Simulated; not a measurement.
# ZrPbO3: the cost of one run

Computed with an electronic-structure code (DFT r2SCAN, scalar-relativistic, plane waves, PAW, unless a step's input says otherwise).

1 further run of the same task is left out (set aside as unsound or not needed). Runs told in other sessions of the task aren't counted.

### 1 The system as given

It takes space group Pm-3m (No. 221, cubic). The conventional cell has a = 4.160 Å, b = 4.160 Å, c = 4.160 Å, α = 90.00°, β = 90.00°, γ = 90.00°. Zr (site symmetry m-3m) has 6 O at 2.08 Å in its first shell of neighbours. Pb (site symmetry m-3m) has 12 O at 2.94 Å in its first shell of neighbours. O (site symmetry 4/mmm) has 2 Zr at 2.08 Å and 4 Pb at 2.94 Å in its first shell of neighbours.

Coordinates:

```
CELL_PARAMETERS angstrom
4.15955 0.00000 0.00000
0.00000 4.15955 0.00000
0.00000 0.00000 4.15955
ATOMIC_POSITIONS crystal
Zr 0.00000 0.00000 0.00000
Pb 0.50000 0.50000 0.50000
O 0.50000 0.00000 0.00000
O 0.00000 0.00000 0.50000
O 0.00000 0.50000 0.00000
```

It goes back to an entry of the Materials Project, which need not be the stable form.

This cell was relaxed beforehand with the same method: volume 14.39 Å³/atom, gap on the mesh 2.85 eV.

### 2 The reference cell

Reference values: F = -17827.1032 eV; pressure 0.00 GPa; largest force 0.000 eV/Å; gap on the mesh 2.85 eV. It was computed beforehand with the settings of the runs below.

### 3 Setting up rattled cells

All atoms are moved at random with no net shift, in some cells together with a random strain.

### 4 rms move = 0.048 Å

input.yaml reads:

```yaml
crystal:
  lattice:
    - [4.2098855365, -0.001951264, 0.010726587]
    - [-0.001951264, 4.1057087608, -0.0689450502]
    - [0.010726587, -0.0689450502, 4.2069999423]
  atoms:
    - { symbol: Zr, position: [0.0104176244, -0.0019389416, -0.0015112761] }
    - { symbol: Pb, position: [0.4908839017, 0.5106969066, 0.5129998695] }
    - { symbol: O, position: [0.5001789274, -0.0039647857, 0.0015433515] }
    - { symbol: O, position: [-0.0042660407, -0.0065348689, 0.4963560877] }
    - { symbol: O, position: [0.0027855872, 0.5017416896, -0.0093880326] }
basis:
  ecutwfc: 500
kpoints:
  mp_grid: { grid: [6, 6, 6] }
hamiltonian:
  xc: r2scan
scf:
  occupations: { method: gaussian, width: 0.05 }
output:
  forces: true
  stress: true
  eigenvalues: true
```

Command:

```
dft run input.yaml --threads 2 --pin off --max-ram 5120MiB --backend cpu --events-out ev --progress --plain --runs-dir out
```

What time and memory should one allow on 2 threads of Oxide Virtual Turin-like (Zen 5), shared host?

About 11 s, with a peak of 0.63 GiB.
